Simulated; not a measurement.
# SnAu: how settings move the results, part 2 of 4

This session on SnAu sets out to relax the cell with several choices of k mesh.

DFT r2SCAN, scalar-relativistic, plane waves, PAW.

### Step 4. Relaxing with k mesh 3×3×1

The COD entry's cell or inner coordinates are ideal or old and differ from later refinements, so a difference from it is no clean test against experiment.

The input, input.yaml:

```yaml
crystal:
  lattice:
    - [4.3139984447, 0.0, 0.0]
    - [-2.1569992223, 3.736032245, 0.0]
    - [0.0, 0.0, 5.512]
  atoms:
    - { symbol: Sn, position: [0.3333333333, 0.6666666667, 0.25] }
    - { symbol: Sn, position: [0.6666666667, 0.3333333333, 0.75] }
    - { symbol: Au, position: [0.0, 0.0, 0.0] }
    - { symbol: Au, position: [0.0, 0.0, 0.5] }
basis:
  ecutwfc: 500
kpoints:
  mp_grid: { grid: [3, 3, 1] }
hamiltonian:
  xc: r2scan
scf:
  occupations: { method: gaussian, width: 0.1 }
output:
  forces: true
  stress: true
  eigenvalues: true
relax:
  adjacent_minimum: "off"
  f_tol: 0.01
  max_steps: 60
  cell: { stress_tol: 0.05 }
```

Run with:

```console
dft run input.yaml --threads 1 --pin off --max-ram 2560MiB --backend cpu --events-out ev --progress --plain --runs-dir out
```

Log:

```text
Warning: RAYON_NUM_THREADS=1 ignored (pool sized by the plan → 1); use --threads N
Engine: dft, x86_64-unknown-linux-gnu
Pseudopotentials: kind: paw
Pseudopotential: Sn, paw, valence charge 14, recommended cutoff 500 eV (meta_gga), Sn.paw
Pseudopotential: Au, paw, valence charge 19, recommended cutoff 500 eV (meta_gga), Au.paw
Functional definition: r2SCAN
  parameter k0 = 0.174
  parameter k1 = 0.065
  parameter a1 = 4.9479
  exchange = r2scan_x(k0 = k0, k1 = k1, a1 = a1)
  correlation = r2scan_c
Crystal: 4 atoms, lattice volume = 88.838 Å³
Basis set: ecut = 500 eV, 2247 PW (Γ), exchange–correlation on 128×128×180 points (64 copies of the dense FFT grid, shifted against one another)
Bands: 40, of which v1, the nominal top of the filled ones, is band 33 counted from 1 (32 counted from 0)
Symmetry: 24 space group operations
Space group: P63/mmc (ITA 194), of the structure as read, at distance tolerance 4.5e-5 Å
k-points: 3 of 9
Non-local potential: Sn, projectors of the file, l = 0: 2, l = 1: 2, l = 2: 2, l = 3: 2
Non-local potential: Au, projectors of the file, l = 0: 3, l = 1: 2, l = 2: 2, l = 3: 1
PAW form: soft (Blöchl's): semilocal exchange-correlation on the pseudo side does not see the compensation charge
PAW frozen core: Sn, regenerated for the run's functional (the file was generated under x = pbe(κ = 0.804, μ = 0.2195149727645171), c = pbe(β = 0.06672455060314922))
PAW frozen core: Au, regenerated for the run's functional (the file was generated under x = pbe(κ = 0.804, μ = 0.2195149727645171), c = pbe(β = 0.06672455060314922))
PAW one-centre angular grid: Sn, 590 points (default); XC on 249 of its mesh's 2787 points in the sphere
PAW one-centre angular grid: Au, 590 points (default); XC on 160 Gauss nodes
Initial density: superposition of atomic densities (neutral atoms: chi_scale 0, normalization atom), corrected by the library's trained network
Initial wavefunctions: pseudopotential atomic-orbital guess
Functional: x = r2scan, c = r2scan; τ floored in thin density (d = 2e-4 eV/Å³)
SCF iter   1: F=—  HF=-38402.786390 eV  |F-HF|=—  |Δ(HF+E_count)|=         —  Δρ=1.34e-2  dr2=1.35e-1  dr2_τ=1.98e-2  ethr=1.77e-3  ⟨swp⟩=7.0  Hψ=492  notcnv=0  defer=1
preconditioner: auto → Resta (q_TF=auto, 2.596 Å⁻¹)  ε∞=4.0  [insulator: Δε(μ)=0.447 eV  Ē_g=16.155 eV  σ=0.100 eV  W_gap=1.00  n_scr=22 (ndim 8)  ℏωp=27.9 eV  f_vac=0.023  D(μ)=0.08/eV (n_scr^D=0)  ε∞_Penn≈4.0]
SCF iter   2: F=—  HF=-38402.800262 eV  |F-HF|=—  |Δ(HF+E_count)|=   1.39e-2  Δρ=7.92e-3  dr2=4.88e-2  dr2_τ=2.51e-3  ethr=2.05e-4  ⟨swp⟩=2.0  Hψ=200  notcnv=0  defer=3
SCF iter   3: F=—  HF=-38402.804985 eV  |F-HF|=—  |Δ(HF+E_count)|=   4.72e-3  Δρ=2.15e-3  dr2=3.91e-3  dr2_τ=8.21e-4  ethr=7.39e-5  ⟨swp⟩=2.0  Hψ=165  notcnv=0  defer=3
SCF iter   4: F=—  HF=-38402.804714 eV  |F-HF|=—  |Δ(HF+E_count)|=   2.71e-4  Δρ=6.94e-4  dr2=2.80e-4  dr2_τ=1.44e-5  ethr=5.93e-6  ⟨swp⟩=2.3  Hψ=184  notcnv=0  defer=3
SCF iter   5: F=—  HF=-38402.805004 eV  |F-HF|=—  |Δ(HF+E_count)|=   2.90e-4  Δρ=1.25e-4  dr2=9.86e-6  dr2_τ=1.38e-6  ethr=4.24e-7  ⟨swp⟩=2.0  Hψ=198  notcnv=0  defer=3
SCF iter   6: F=—  HF=-38402.804993 eV  |F-HF|=—  |Δ(HF+E_count)|=   1.07e-5  Δρ=4.64e-5  dr2=1.29e-6  dr2_τ=6.76e-8  ethr=1.49e-8  ⟨swp⟩=2.0  Hψ=181  notcnv=0  defer=3
SCF iter   7: F=—  HF=-38402.804994 eV  |F-HF|=—  |Δ(HF+E_count)|=   1.22e-6  Δρ=1.52e-5  dr2=1.67e-7  dr2_τ=5.20e-9  ethr=1.95e-9  ⟨swp⟩=2.0  Hψ=176  notcnv=0  defer=3
SCF iter   8: F=-38402.804994 eV  HF=-38402.804994 eV  |F-HF|=5.42e-9  |Δ(HF+E_count)|=   6.18e-8  Δρ=3.95e-6  dr2=1.27e-8  dr2_τ=5.14e-10  ethr=1.52e-10  ⟨swp⟩=10.7  Hψ=527  notcnv=0
SCF 1 converged in 8 iterations: F = -38402.804994 eV  dr2 = 1.27e-8
relax step   1: F+E_penalty+E_count = -38402.80499414 eV  Δ(F+E_penalty+E_count) = +0.000e0 eV  max|allowed force component| = 4.395e-17 eV/Å  Δτ_max = 0.0000 Å  P = +1.803 GPa  Ω = 88.838 Å³  (8 SCF iters, dr2 threshold 1.00e-7 eV, accepted)
Crystal: 4 atoms, lattice volume = 89.640 Å³
Basis set: ecut = 500 eV, 2271 PW (Γ), exchange–correlation on 128×128×180 points (64 copies of the dense FFT grid, shifted against one another)
Initial density: handed on by an earlier stage of this run
Initial wavefunctions: those handed on with the density
iter 1 solved again at ethr=2.60e-5 eV; its pass at ethr=3.10e-3 eV (dr2=1.72e-2 eV) is discarded
SCF iter   1: F=—  HF=-38403.104302 eV  |F-HF|=—  |Δ(HF+E_count)|=         —  Δρ=4.95e-3  dr2=1.64e-2  dr2_τ=2.37e-1  ethr=2.60e-5  ⟨swp⟩=2.0  Hψ=624  notcnv=0
preconditioner: auto → Resta (q_TF=auto, 2.593 Å⁻¹)  ε∞=3.9  [insulator: Δε(μ)=0.504 eV  Ē_g=16.172 eV  σ=0.100 eV  W_gap=1.00  n_scr=22 (ndim 8)  ℏωp=27.7 eV  f_vac=0.029  D(μ)=0.02/eV (n_scr^D=0)  ε∞_Penn≈3.9]
SCF iter   2: F=—  HF=-38403.351718 eV  |F-HF|=—  |Δ(HF+E_count)|=   2.47e-1  Δρ=3.98e-3  dr2=1.38e-2  dr2_τ=2.69e-4  ethr=2.49e-5  ⟨swp⟩=2.7  Hψ=244  notcnv=0
SCF iter   3: F=—  HF=-38403.348630 eV  |F-HF|=—  |Δ(HF+E_count)|=   3.09e-3  Δρ=1.11e-3  dr2=1.21e-3  dr2_τ=1.55e-4  ethr=2.09e-5  ⟨swp⟩=2.0  Hψ=173  notcnv=0
SCF iter   4: F=—  HF=-38403.348887 eV  |F-HF|=—  |Δ(HF+E_count)|=   2.57e-4  Δρ=2.75e-4  dr2=9.82e-5  dr2_τ=3.60e-6  ethr=1.83e-6  ⟨swp⟩=2.0  Hψ=156  notcnv=0
SCF iter   5: F=—  HF=-38403.348904 eV  |F-HF|=—  |Δ(HF+E_count)|=   1.66e-5  Δρ=1.07e-4  dr2=1.13e-5  dr2_τ=1.54e-6  ethr=1.49e-7  ⟨swp⟩=2.7  Hψ=193  notcnv=0
SCF iter   6: F=—  HF=-38403.348904 eV  |F-HF|=—  |Δ(HF+E_count)|=   5.23e-7  Δρ=2.36e-5  dr2=5.83e-7  dr2_τ=5.31e-8  ethr=1.72e-8  ⟨swp⟩=2.0  Hψ=193  notcnv=0
SCF iter   7: F=-38403.348904 eV  HF=-38403.348904 eV  |F-HF|=2.32e-8  |Δ(HF+E_count)|=   1.45e-7  Δρ=7.52e-6  dr2=4.60e-8  dr2_τ=3.09e-9  ethr=6.06e-10  ⟨swp⟩=8.3  Hψ=490  notcnv=0
SCF 2 converged in 7 iterations: F = -38403.348904 eV  dr2 = 4.60e-8
relax step   2: F+E_penalty+E_count = -38403.34890424 eV  Δ(F+E_penalty+E_count) = -5.439e-1 eV  max|allowed force component| = 5.782e-18 eV/Å  Δτ_max = 0.0000 Å  P = -0.947 GPa  Ω = 89.640 Å³  energy of the carried Pulay correction = -2.136e-4 eV  (7 SCF iters, dr2 threshold 4.00e-7 eV, accepted)
Crystal: 4 atoms, lattice volume = 83.956 Å³
Basis set: ecut = 500 eV, 2127 PW (Γ), exchange–correlation on 128×128×180 points (64 copies of the dense FFT grid, shifted against one another)
iter 1 solved again at ethr=1.52e-4 eV; its pass at ethr=3.10e-3 eV (dr2=1.00e-1 eV) is discarded
SCF iter   1: F=—  HF=-38403.113354 eV  |F-HF|=—  |Δ(HF+E_count)|=         —  Δρ=9.95e-3  dr2=9.96e-2  dr2_τ=6.23e-1  ethr=1.52e-4  ⟨swp⟩=1.0  Hψ=674  notcnv=0
preconditioner: auto → LDOS  [insulator: Δε(μ)=0.317 eV  Ē_g=16.742 eV  σ=0.100 eV  W_gap=0.97  n_scr=22 (ndim 8)  ℏωp=28.7 eV  f_vac=0.013  D(μ)=0.57/eV (n_scr^D=2)  ε∞_Penn≈3.9  β→1.0]
SCF iter   2: F=—  HF=-38403.634373 eV  |F-HF|=—  |Δ(HF+E_count)|=   5.21e-1  Δρ=1.13e-2  dr2=1.40e-1  dr2_τ=1.69e-2  ethr=1.51e-4  ⟨swp⟩=2.7  Hψ=242  notcnv=0
SCF iter   3: F=—  HF=-38403.596872 eV  |F-HF|=—  |Δ(HF+E_count)|=   3.75e-2  Δρ=1.24e-3  dr2=6.83e-4  dr2_τ=2.22e-4  ethr=1.51e-4  ⟨swp⟩=2.0  Hψ=197  notcnv=0  defer=4
SCF iter   4: F=—  HF=-38403.597330 eV  |F-HF|=—  |Δ(HF+E_count)|=   4.58e-4  Δρ=2.68e-4  dr2=4.32e-5  dr2_τ=3.89e-6  ethr=1.03e-6  ⟨swp⟩=2.0  Hψ=201  notcnv=0  defer=4
SCF iter   5: F=—  HF=-38403.597311 eV  |F-HF|=—  |Δ(HF+E_count)|=   1.91e-5  Δρ=8.48e-5  dr2=4.49e-6  dr2_τ=3.55e-7  ethr=6.55e-8  ⟨swp⟩=2.0  Hψ=204  notcnv=0  defer=4
SCF iter   6: F=—  HF=-38403.597312 eV  |F-HF|=—  |Δ(HF+E_count)|=   6.40e-7  Δρ=2.81e-5  dr2=6.20e-7  dr2_τ=1.68e-8  ethr=6.80e-9  ⟨swp⟩=2.0  Hψ=189  notcnv=0  defer=4
SCF iter   7: F=-38403.597312 eV  HF=-38403.597312 eV  |F-HF|=1.37e-8  |Δ(HF+E_count)|=   2.50e-7  Δρ=5.23e-6  dr2=1.82e-8  dr2_τ=8.69e-10  ethr=6.06e-10  ⟨swp⟩=9.0  Hψ=498  notcnv=0
SCF 3 converged in 7 iterations: F = -38403.597312 eV  dr2 = 1.82e-8
relax step   3: F+E_penalty+E_count = -38403.59731181 eV  Δ(F+E_penalty+E_count) = -2.484e-1 eV  max|allowed force component| = 2.024e-18 eV/Å  Δτ_max = 0.0000 Å  P = +5.337 GPa  Ω = 83.956 Å³  energy of the carried Pulay correction = +9.582e-4 eV  (7 SCF iters, dr2 threshold 4.00e-7 eV, accepted)
[... from here on, the SCF cycles and remarks between the steps are left out ...]
relax step   4: F+E_penalty+E_count = -38403.73473055 eV  Δ(F+E_penalty+E_count) = -1.374e-1 eV  max|allowed force component| = 6.939e-18 eV/Å  Δτ_max = 0.0000 Å  P = +1.485 GPa  Ω = 87.976 Å³  energy of the carried Pulay correction = +5.157e-5 eV  (8 SCF iters, dr2 threshold 4.00e-7 eV, accepted)
relax step   5: F+E_penalty+E_count = -38403.87033704 eV  Δ(F+E_penalty+E_count) = -1.356e-1 eV  max|allowed force component| = 8.674e-18 eV/Å  Δτ_max = 0.0000 Å  P = -1.157 GPa  Ω = 89.892 Å³  energy of the carried Pulay correction = -3.958e-4 eV  (9 SCF iters, dr2 threshold 4.00e-7 eV, accepted)
relax step   6: F+E_penalty+E_count = -38403.86764469 eV  Δ(F+E_penalty+E_count) = +2.692e-3 eV  max|allowed force component| = 1.099e-17 eV/Å  Δτ_max = 0.0000 Å  P = -1.040 GPa  Ω = 89.185 Å³  energy of the carried Pulay correction = -2.983e-4 eV  (6 SCF iters, dr2 threshold 4.00e-7 eV, rejected (line search))
relax step   7: F+E_penalty+E_count = -38403.90125506 eV  Δ(F+E_penalty+E_count) = -3.092e-2 eV  max|allowed force component| = 1.735e-18 eV/Å  Δτ_max = 0.0000 Å  P = -0.657 GPa  Ω = 89.024 Å³  energy of the carried Pulay correction = -2.406e-4 eV  (10 SCF iters, accepted)
relax step   8: F+E_penalty+E_count = -38403.90296423 eV  Δ(F+E_penalty+E_count) = -1.709e-3 eV  max|allowed force component| = 1.041e-17 eV/Å  Δτ_max = 0.0000 Å  P = -0.113 GPa  Ω = 88.584 Å³  energy of the carried Pulay correction = -1.440e-4 eV  (6 SCF iters, dr2 threshold 4.00e-7 eV, accepted)
relax step   9: F+E_penalty+E_count = -38403.90302007 eV  Δ(F+E_penalty+E_count) = -5.585e-5 eV  max|allowed force component| = 2.891e-18 eV/Å  Δτ_max = 0.0000 Å  P = -0.003 GPa  Ω = 88.491 Å³  energy of the carried Pulay correction = -1.239e-4 eV  (5 SCF iters, dr2 threshold 5.58e-8 eV, accepted)
relax step  10: F+E_penalty+E_count = -38403.90821924 eV  Δ(F+E_penalty+E_count) = -5.199e-3 eV  max|allowed force component| = 5.493e-18 eV/Å  Δτ_max = 0.0000 Å  P = +0.026 GPa  Ω = 88.491 Å³  stress off target by 1.32e-1 GPa  SCF on the basis re-selected at this cell (its energy is not comparable with the rows above)  (9 SCF iters)
relax step  11: F+E_penalty+E_count = -38403.90824540 eV  Δ(F+E_penalty+E_count) = -2.616e-5 eV  max|allowed force component| = 5.493e-18 eV/Å  Δτ_max = 0.0000 Å  P = +0.001 GPa  Ω = 88.503 Å³  energy of the carried Pulay correction = -3.275e-6 eV  (4 SCF iters, dr2 threshold 4.34e-8 eV, accepted)
iter 1 solved again at ethr=2.23e-8 eV; its pass at ethr=3.10e-3 eV (dr2=1.47e-5 eV) is discarded
SCF iter   1: F=—  HF=-38403.907965 eV  |F-HF|=—  |Δ(HF+E_count)|=         —  Δρ=1.98e-4  dr2=6.52e-7  dr2_τ=1.87e-8  ethr=2.23e-8  ⟨swp⟩=4.0  Hψ=860  notcnv=0
preconditioner: auto → LDOS  [insulator: Δε(μ)=0.434 eV  Ē_g=16.538 eV  σ=0.100 eV  W_gap=0.67  n_scr=22 (ndim 8)  ℏωp=27.9 eV  f_vac=0.012  D(μ)=6.86/eV (n_scr^D=84)  ε∞_Penn≈3.8  β→1.0]
SCF iter   2: F=—  HF=-38403.908264 eV  |F-HF|=—  |Δ(HF+E_count)|=   2.99e-4  Δρ=9.55e-6  dr2=8.66e-8  dr2_τ=1.30e-8  ethr=9.88e-10  ⟨swp⟩=2.0  Hψ=165  notcnv=0
SCF iter   3: F=—  HF=-38403.908264 eV  |F-HF|=—  |Δ(HF+E_count)|=   2.69e-8  Δρ=8.49e-6  dr2=6.44e-8  dr2_τ=1.02e-8  ethr=1.31e-10  ⟨swp⟩=2.0  Hψ=219  notcnv=0
SCF iter   4: F=—  HF=-38403.908264 eV  |F-HF|=—  |Δ(HF+E_count)|=   5.94e-9  Δρ=3.18e-6  dr2=9.02e-9  dr2_τ=2.07e-10  ethr=9.76e-11  ⟨swp⟩=2.3  Hψ=171  notcnv=0
SCF iter   5: F=—  HF=-38403.908264 eV  |F-HF|=—  |Δ(HF+E_count)|=  7.64e-10  Δρ=6.96e-7  dr2=4.45e-10  dr2_τ=8.03e-12  ethr=1.37e-11  ⟨swp⟩=2.0  Hψ=153  notcnv=0
SCF iter   6: F=-38403.908264 eV  HF=-38403.908264 eV  |F-HF|=7.28e-12  |Δ(HF+E_count)|=  2.91e-11  Δρ=8.18e-8  dr2=6.60e-12  dr2_τ=1.74e-13  ethr=1.00e-12  ⟨swp⟩=4.3  Hψ=505  notcnv=0
SCF 12 converged in 6 iterations: F = -38403.908264 eV  dr2 = 6.60e-12
relax step  12: F+E_penalty+E_count = -38403.90826438 eV  Δ(F+E_penalty+E_count) = -1.899e-5 eV  max|allowed force component| = 7.806e-18 eV/Å  Δτ_max = 0.0000 Å  P = +0.001 GPa  Ω = 88.503 Å³  stress off target by 1.44e-3 GPa  SCF on the basis re-selected at this cell (its energy is not comparable with the rows above)  (6 SCF iters)
basis re-selected at this cell: Δ(F+E_penalty+E_count) = -1.899e-5 eV, ΔP = -0.000 GPa vs the last step (what re-selecting the basis moved, of the pressure what is left beyond the Pulay correction that the steps carried, after the strain that the cell walked since its last selection, with what the two solves' SCF thresholds leave and, on support functions, any second-order correction that the steps lacked; it is no measure of the basis error at this ecutwfc). This SCF's stress stands 1.44e-3 GPa from its target on what of the cell is left free (relax.cell.stress_tol is 5.00e-2 GPa) and its largest allowed force component is 7.81e-18 eV/Å (relax.f_tol is 1.00e-2 eV/Å): within both
SCF converged after 6 iterations
Free energy (F): -38403.908264 eV
Harris-Foulkes:  -38403.908264 eV  (|F-HF|=7.28e-12)
Internal energy: -38403.873980 eV  (E = F + TS)
E sigma→0 (E₀):  -38403.891122 eV
Entropy (-TS):   -0.034284 eV (-8.571 meV/atom)
Fermi energy:    14.735889 eV
--- Per-component energies (eV) ---
  E_band       = -789.275695
  E_kinetic    = 1584.040548
  E_local      = -6025.433423  (includes V_loc(G=0)·N_el)
  E_nonlocal   = 81.205426
  E_hartree    = 2912.560126
  E_xc         = -1184.962434
  E_vxc        = -823.809130  (∫ρ·V_xc dr)
  E_paw        = -27785.465944  (= ΣΔE_a)
  E_vpaw       = -1486.441741  (= ΣTr[D̂ρ^β])
  E_aug_tail   = 0.001484  (compensation charges beyond the density's cutoff)
  E_vtau       = 56.040712  (kinetic-family band-sum trace: ∫τ·v_τ [+ j·A + Jᵃ·Aᵃ] dr)
  E_ewald      = -7986.937756
  E_core_change = 1.117992  (= ΣΔE_core)
  E_smearing   = -0.034284  (= −TS)
  E_closure    = 0.000000  (closes the sum)
  Σ components = -38403.908264   (vs F -38403.908264, Δ=0.00e0)
--- Forces (eV/Å), atoms counted from 1 ---
  atom   1  Sn    -0.00000000     0.00000000     0.00000000
  atom   2  Sn     0.00000000     0.00000000     0.00000000
  atom   3  Au     0.00000000    -0.00000000     0.00000000
  atom   4  Au     0.00000000    -0.00000000    -0.00000000
  max |Σ_I F_I| component: 1.16e-18 eV/Å
--- Stress (GPa, compression-positive) ---
        0.001031       0.000000       0.000000
        0.000000       0.001031       0.000000
        0.000000       0.000000       0.001441
  P = ⅓ Tr σ = 0.0012 GPa (0.012 kbar)
--- Band table (eV) ---
  k-point 0: bands = ["-93.9869", "-93.9864", "-44.8322", "-44.8090", "-44.8021", "-44.8021", "-44.8002", "-44.8002", "-7.9666", "-7.9666", "-7.9556", "-7.9556", "-7.9515", "-7.9515", "-7.9185", "-7.9112", "-7.9112", "-7.9051", "3.1330", "6.4562", "7.3305", "8.5750", "8.5750", "8.6547", "9.3377", "9.3377", "9.4275", "9.4275", "9.8839", "9.8839", "11.2778", "16.9891", "17.0977", "17.0977", "19.6455", "19.6455", "19.8016", "20.2184", "21.6722", "21.6722"]
  k-point 1: bands = ["-93.9869", "-93.9864", "-44.8319", "-44.8089", "-44.8044", "-44.8027", "-44.8024", "-44.8009", "-7.9713", "-7.9580", "-7.9522", "-7.9444", "-7.9347", "-7.9315", "-7.9292", "-7.9212", "-7.8965", "-7.8885", "4.6594", "6.0977", "8.4680", "8.4783", "8.5718", "8.8234", "9.4352", "9.6095", "9.7097", "9.7134", "9.9458", "10.1374", "11.4564", "11.7158", "14.7054", "15.1397", "15.6123", "19.4812", "19.5547", "19.6720", "20.5931", "20.8819"]
  k-point 2: bands = ["-93.9868", "-93.9864", "-44.8317", "-44.8088", "-44.8043", "-44.8043", "-44.8023", "-44.8023", "-7.9666", "-7.9502", "-7.9401", "-7.9401", "-7.9387", "-7.9387", "-7.9346", "-7.9135", "-7.8857", "-7.8857", "6.2165", "6.2165", "7.5694", "8.6125", "8.6125", "9.0118", "9.0118", "9.7950", "9.7950", "10.0034", "10.3061", "10.5983", "10.5983", "12.3871", "13.6707", "14.4405", "14.4405", "15.3480", "15.3480", "23.6409", "24.7476", "24.7476"]
--- Relaxed structure (10 steps of the walk, 9 accepted, 2 SCFs on fresh bases) ---
  F+E_penalty+E_count = -38403.90826438 eV   max|allowed force component| = 7.806e-18 eV/Å   (the final SCF, on the basis selected at the relaxed cell)
  cell:  # Å, volume = 88.5029 Å³
    - [3.931151022678353, -2.6305582216338326e-11, 0.0]
    - [-1.9655755113163946, 3.4044766517657816, 0.0]
    - [0.0, 0.0, 6.6128283766322395]
  atoms:
    - { symbol: Sn, position: [0.33333333333333337, 0.6666666666666667, 0.25] }
    - { symbol: Sn, position: [0.6666666666666667, 0.33333333333333326, 0.75] }
    - { symbol: Au, position: [-5.80728150901163e-35, -6.33637167653681e-35, 5.0782203280472076e-141] }
    - { symbol: Au, position: [1.7041437556237066e-36, 3.7588645538524674e-35, 0.5] }
```

It took 44 s on 1 thread of Intel Xeon Platinum 8259CL at 2.50GHz (Skylake/Cascade Lake), shared host; peak memory 0.62 GiB.

The steps of the relaxation:

```
step  E - E(step 1) (eV/cell)  largest force component (eV/Å)  pressure (GPa)  volume (Å³)
   1                   0.0000                          0.0000            1.80        88.84
   2                  -0.5439                          0.0000           -0.95        89.64
   3                  -0.7923                          0.0000            5.34        83.96
   4                  -0.9297                          0.0000            1.48        87.98
   5                  -1.0653                          0.0000           -1.16        89.89
   6                  -1.0627                          0.0000           -1.04        89.18
   7                  -1.0963                          0.0000           -0.66        89.02
   8                  -1.0980                          0.0000           -0.11        88.58
   9                  -1.0980                          0.0000            0.00        88.49
  10                  -1.1032                          0.0000            0.03        88.49
  11                  -1.1033                          0.0000            0.00        88.50
  12                  -1.1033                          0.0000            0.00        88.50
```

Step 1 is the start. Steps 10, 12 each repeat the geometry before them on a plane-wave basis chosen anew, so the energy can jump there without any move. Step 6 was tried and not accepted.

|  | before | after | change |
| --- | --- | --- | --- |
| a (Å) | 4.314 | 3.931 | -8.9 % |
| b (Å) | 4.314 | 3.931 | -8.9 % |
| c (Å) | 5.512 | 6.613 | +20.0 % |
| volume (Å³/atom) | 22.21 | 22.13 | -0.4 % |
| shortest distance (Å) | 2.756 | 2.808 | +1.9 % |
| space group (0.01 Å) | P6_3/mmc | P6_3/mmc | same |

The run keeps the 24 symmetry operations of the start, so it could not have lowered the symmetry.

This run gives -9600.9728 eV/atom at zero smearing, volume 22.13 Å³/atom and no gap on the mesh.

(Part 2 of 4 ends here.)
